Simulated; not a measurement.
# Diffusion barrier of Ga in Cu (Copper), part 2 of 2

How high is the barrier in Cu (Copper) when Ga trades places with a neighbouring Cu vacancy? Supercell of 27 sites; relaxed ends, then a climbing-image band.

DFT PBE, scalar-relativistic, plane waves, PAW. Earlier steps stand in the parts before.

## (7) The log goes on: climbing-image band for the jump of Ga by 2.41 Å

The log, continued, cut to the lines that bear on the results:

```text
SCF iter   2: F=—  HF=-169411.009066 eV  |F-HF|=—  |Δ(HF+E_count)|=   6.32e-4  Δρ=8.41e-4  dr2=6.61e-3  ethr=2.67e-6  ⟨swp⟩=2.1  Hψ=17083  notcnv=0  defer=1050
[...]
NEB image 4
[...]
NEB image 5
[...]
SCF iter   8: F=-169411.691343 eV  HF=-169411.691343 eV  |F-HF|=2.53e-8  |Δ(HF+E_count)|=   8.71e-8  Δρ=5.46e-6  dr2=5.51e-8  ethr=2.05e-11  ⟨swp⟩=3.7  Hψ=39866  notcnv=0
[...]
NEB iter   1: max|band force component| = 1.240e0 eV/Å  barrier→ = 0.9274 eV  barrier← = 0.9274 eV  Δτ_max = 0.0540 Å  (60 SCF iters)
[...]
NEB iter   3: max|band force component| = 1.449e-1 eV/Å  barrier→ = 0.4653 eV  barrier← = 0.4653 eV  CI = image 3  Δτ_max = 0.0227 Å  (46 SCF iters)
[...]
NEB iter   4: max|band force component| = 1.905e-2 eV/Å  barrier→ = 0.4560 eV  barrier← = 0.4560 eV  CI = image 3  Δτ_max = 0.0000 Å  (38 SCF iters)
SCF converged after 8 iterations
Free energy (F): -169411.479536 eV
[...]
    - { symbol: Cu, position: [0.33879339341239323, 0.6732098806854545, 0.32679011707700956] }
    - { symbol: Cu, position: [1.0000000034505554, 0.669307649021031, 0.33069235030495797] }
    - { symbol: Cu, position: [0.6818640560415831, -0.010198117674339258, 0.646469991331355] }
    - { symbol: Cu, position: [0.33394598396536646, 0.0007233358702880555, 0.6750272367937162] }
    - { symbol: Cu, position: [-0.009696568223221014, 0.0007233505405664364, 0.6750272447281704] }
    - { symbol: Cu, position: [0.6612066037230463, 0.32679014200988254, 0.673209859686475] }
    - { symbol: Cu, position: [0.33879339207077824, 0.3267901196061611, 0.6732098796923284] }
    - { symbol: Cu, position: [1.0000000024177533, 0.33069235035902145, 0.6693076500755656] }
    - { symbol: Cu, position: [0.6664361072202714, 0.6611856256174911, 0.6611856253594557] }
    - { symbol: Cu, position: [0.33032715529501633, 0.6696728415429569, 0.6696728434291892] }
    - { symbol: Cu, position: [0.011192640906466877, 0.6611856247267223, 0.6611856239579847] }
```

Wall time 38 min (4 threads of Intel Xeon Platinum 8259CL at 2.50GHz (Skylake/Cascade Lake), shared host); peak memory 9.6 GiB.

## (8) What the band shows

The 5 inner images lie between the fixed ends 0 and 6. Energy is taken from image 0, and the path length is the program's own coordinate along the band.

| image | path (Å) | energy (eV) | Ga1 x y z (Å) | band force (eV/Å) |
| --- | --- | --- | --- | --- |
| 0 | 0.000 | 0.0000 | -3.57 -3.57 0.00 | - |
| 1 | 0.429 | 0.1166 | -3.32 -3.32 0.00 | 0.008 |
| 2 | 0.857 | 0.3440 | -3.03 -3.03 0.00 | 0.013 |
| 3* | 1.286 | 0.4560 | -2.72 -2.72 0.00 | 0.019 |
| 4 | 1.714 | 0.3440 | -2.42 -2.42 0.00 | 0.013 |
| 5 | 2.143 | 0.1166 | -2.12 -2.12 0.00 | 0.008 |
| 6 | 2.572 | 0.0000 | -1.87 -1.87 0.00 | - |

The star marks the climbing image.

image, energy (eV) and a bar:
```
        0      0.000 
        1      0.117 ########
        2      0.344 #######################
        3      0.456 ##############################
        4      0.344 #######################
        5      0.117 ########
        6      0.000
```

How the highest energy settled:

| iteration | highest image above image 0 (eV) | largest band force (eV/Å) |
| --- | --- | --- |
| 1 | 0.9274 | 1.240 |
| 2 | 0.6641 | 0.741 |
| 3 | 0.4653 | 0.145 |
| 4 | 0.4560 | 0.019 |

Positions of all images (Å):

```xyz
26
Lattice="-5.445 -5.445 0.000 0.000 -5.445 5.445 -5.445 0.000 5.445" Properties=species:S:1:pos:R:3 pbc="T T T" image=0 dE=0.0000
Ga   -3.574   -3.574    0.000
Cu   -0.026   -0.026    0.000
Cu   -3.633   -5.452    1.820
Cu   -1.805   -3.616    1.819
Cu   -0.022   -1.816    1.799
Cu   -3.616   -7.250    3.626
Cu   -1.816   -5.466    3.646
Cu   -0.007   -3.633    3.625
Cu   -5.452   -3.633    1.820
Cu   -3.616   -1.805    1.819
Cu   -1.816   -0.022    1.799
Cu   -5.447   -5.447    3.627
Cu   -3.633   -3.633    3.638
Cu   -1.813   -1.813    3.631
Cu   -5.445   -7.253    5.445
Cu   -3.612   -5.467    5.445
Cu   -7.259   -9.082    5.445
Cu   -7.250   -3.616    3.626
Cu   -5.466   -1.816    3.646
Cu   -3.633   -0.007    3.625
Cu   -7.253   -5.445    5.445
Cu   -5.467   -3.612    5.445
Cu   -9.082   -7.259    5.445
Cu   -7.257   -7.257    7.259
Cu   -5.447   -5.447    7.262
Cu   -3.633   -3.633    7.252
26
Lattice="-5.445 -5.445 0.000 0.000 -5.445 5.445 -5.445 0.000 5.445" Properties=species:S:1:pos:R:3 pbc="T T T" image=1 dE=0.1166
Ga   -3.322   -3.322    0.000
Cu   -0.010   -0.010    0.000
Cu   -3.623   -5.415    1.777
Cu   -1.786   -3.626    1.911
Cu   -0.036   -1.818    1.783
Cu   -3.626   -7.230    3.534
Cu   -1.818   -5.481    3.662
Cu    0.030   -3.623    3.668
Cu   -5.415   -3.623    1.777
Cu   -3.626   -1.786    1.911
Cu   -1.818   -0.036    1.783
Cu   -5.446   -5.446    3.602
Cu   -3.654   -3.654    3.668
Cu   -1.801   -1.801    3.667
Cu   -5.419   -7.250    5.445
Cu   -3.621   -5.502    5.445
Cu   -7.260   -9.094    5.445
Cu   -7.230   -3.626    3.534
Cu   -5.481   -1.818    3.662
Cu   -3.623    0.030    3.668
Cu   -7.250   -5.419    5.445
Cu   -5.502   -3.621    5.445
Cu   -9.094   -7.260    5.445
Cu   -7.245   -7.245    7.222
Cu   -5.446   -5.446    7.287
Cu   -3.654   -3.654    7.222
26
Lattice="-5.445 -5.445 0.000 0.000 -5.445 5.445 -5.445 0.000 5.445" Properties=species:S:1:pos:R:3 pbc="T T T" image=2 dE=0.3440
Ga   -3.028   -3.028    0.000
Cu   -0.008   -0.008    0.000
Cu   -3.622   -5.399    1.763
Cu   -1.780   -3.641    1.962
Cu   -0.045   -1.821    1.773
Cu   -3.641   -7.225    3.483
Cu   -1.821   -5.490    3.672
Cu    0.046   -3.622    3.681
Cu   -5.399   -3.622    1.763
Cu   -3.641   -1.780    1.962
Cu   -1.821   -0.045    1.773
Cu   -5.445   -5.445    3.597
Cu   -3.661   -3.661    3.683
Cu   -1.790   -1.790    3.685
Cu   -5.396   -7.259    5.445
Cu   -3.623   -5.514    5.445
Cu   -7.253   -9.094    5.445
Cu   -7.225   -3.641    3.483
Cu   -5.490   -1.821    3.672
Cu   -3.622    0.046    3.681
Cu   -7.259   -5.396    5.445
Cu   -5.514   -3.623    5.445
Cu   -9.094   -7.253    5.445
Cu   -7.235   -7.235    7.205
Cu   -5.445   -5.445    7.292
Cu   -3.661   -3.661    7.206
26
Lattice="-5.445 -5.445 0.000 0.000 -5.445 5.445 -5.445 0.000 5.445" Properties=species:S:1:pos:R:3 pbc="T T T" image=3 dE=0.4560
Ga   -2.722   -2.722    0.000
Cu    0.000    0.000    0.000
Cu   -3.622   -5.396    1.765
Cu   -1.788   -3.657    1.980
Cu   -0.049   -1.822    1.765
Cu   -3.657   -7.232    3.464
Cu   -1.822   -5.493    3.679
Cu    0.049   -3.622    3.679
Cu   -5.396   -3.622    1.765
Cu   -3.657   -1.788    1.980
Cu   -1.822   -0.049    1.765
Cu   -5.445   -5.445    3.597
Cu   -3.661   -3.661    3.689
Cu   -1.784   -1.784    3.689
Cu   -5.379   -7.265    5.445
Cu   -3.624   -5.510    5.445
Cu   -7.245   -9.089    5.445
Cu   -7.232   -3.657    3.464
Cu   -5.493   -1.822    3.679
Cu   -3.622    0.049    3.679
Cu   -7.265   -5.379    5.445
Cu   -5.510   -3.624    5.445
Cu   -9.089   -7.245    5.445
Cu   -7.228   -7.228    7.200
Cu   -5.445   -5.445    7.292
Cu   -3.661   -3.661    7.200
26
Lattice="-5.445 -5.445 0.000 0.000 -5.445 5.445 -5.445 0.000 5.445" Properties=species:S:1:pos:R:3 pbc="T T T" image=4 dE=0.3440
Ga   -2.417   -2.417    0.000
Cu    0.008    0.008    0.000
Cu   -3.624   -5.400    1.773
Cu   -1.803   -3.665    1.962
Cu   -0.046   -1.823    1.763
Cu   -3.665   -7.248    3.483
Cu   -1.823   -5.490    3.681
Cu    0.045   -3.624    3.672
Cu   -5.400   -3.624    1.773
Cu   -3.665   -1.803    1.962
Cu   -1.823   -0.046    1.763
Cu   -5.444   -5.444    3.597
Cu   -3.654   -3.654    3.685
Cu   -1.783   -1.783    3.683
Cu   -5.376   -7.267    5.445
Cu   -3.630   -5.493    5.445
Cu   -7.240   -9.081    5.445
Cu   -7.248   -3.665    3.483
Cu   -5.490   -1.823    3.681
Cu   -3.624    0.045    3.672
Cu   -7.267   -5.376    5.445
Cu   -5.493   -3.630    5.445
Cu   -9.081   -7.240    5.445
Cu   -7.228   -7.228    7.206
Cu   -5.444   -5.444    7.292
Cu   -3.654   -3.654    7.205
26
Lattice="-5.445 -5.445 0.000 0.000 -5.445 5.445 -5.445 0.000 5.445" Properties=species:S:1:pos:R:3 pbc="T T T" image=5 dE=0.1166
Ga   -2.123   -2.123    0.000
Cu    0.010    0.010    0.000
Cu   -3.626   -5.408    1.783
Cu   -1.819   -3.659    1.911
Cu   -0.030   -1.822    1.777
Cu   -3.659   -7.264    3.534
Cu   -1.822   -5.475    3.668
Cu    0.036   -3.626    3.662
Cu   -5.408   -3.626    1.783
Cu   -3.659   -1.819    1.911
Cu   -1.822   -0.030    1.777
Cu   -5.443   -5.443    3.602
Cu   -3.644   -3.644    3.667
Cu   -1.791   -1.791    3.668
Cu   -5.387   -7.268    5.445
Cu   -3.639   -5.470    5.445
Cu   -7.240   -9.074    5.445
Cu   -7.264   -3.659    3.534
Cu   -5.475   -1.822    3.668
Cu   -3.626    0.036    3.662
Cu   -7.268   -5.387    5.445
Cu   -5.470   -3.639    5.445
Cu   -9.074   -7.240    5.445
Cu   -7.235   -7.235    7.222
Cu   -5.443   -5.443    7.287
Cu   -3.644   -3.644    7.222
26
Lattice="-5.445 -5.445 0.000 0.000 -5.445 5.445 -5.445 0.000 5.445" Properties=species:S:1:pos:R:3 pbc="T T T" image=6 dE=0.0000
Ga   -1.871   -1.871    0.000
Cu    0.026    0.026    0.000
Cu   -3.629   -5.423    1.799
Cu   -1.829   -3.639    1.819
Cu    0.007   -1.812    1.820
Cu   -3.639   -7.274    3.626
Cu   -1.812   -5.437    3.625
Cu    0.022   -3.629    3.646
Cu   -5.423   -3.629    1.799
Cu   -3.639   -1.829    1.819
Cu   -1.812    0.007    1.820
Cu   -5.443   -5.443    3.627
Cu   -3.632   -3.632    3.631
Cu   -1.811   -1.811    3.638
Cu   -5.422   -7.277    5.445
Cu   -3.637   -5.444    5.445
Cu   -7.252   -9.074    5.445
Cu   -7.274   -3.639    3.626
Cu   -5.437   -1.812    3.625
Cu   -3.629    0.022    3.646
Cu   -7.277   -5.422    5.445
Cu   -5.444   -3.637    5.445
Cu   -9.074   -7.252    5.445
Cu   -7.256   -7.256    7.252
Cu   -5.443   -5.443    7.262
Cu   -3.632   -3.632    7.259
```

## (9) What came out

The summary covers parts 1 to 2.

| quantity | value |
| --- | --- |
| barrier forwards | 0.456 eV |
| barrier backwards | 0.456 eV |
| second end relative to first | 0.000 eV |
| highest image | 3 of 0 to 6, climbing |
| band iterations | 4 |
| neighbours of Ga at the start; at the top | 4 Cu at 2.54 Å, 2 Cu at 2.57 Å, 4 Cu at 2.62 Å, 1 Cu at 2.68 Å; 4 Cu at 2.38 Å, 4 Cu at 2.81 Å |

What this shows: Along this path the system climbs 0.46 eV from the first end (18 kT at 300 K); with a typical attempt rate of 10^13 per second that is roughly 10^5 events a second. The two ends lie within 1 meV of each other. The input switches the test of curvatures off, so the top was not shown to be a first-order saddle. The top still moved by 9 meV in the last iteration, which bounds the digits to trust. The small cell leaves errors of about a tenth of an eV.
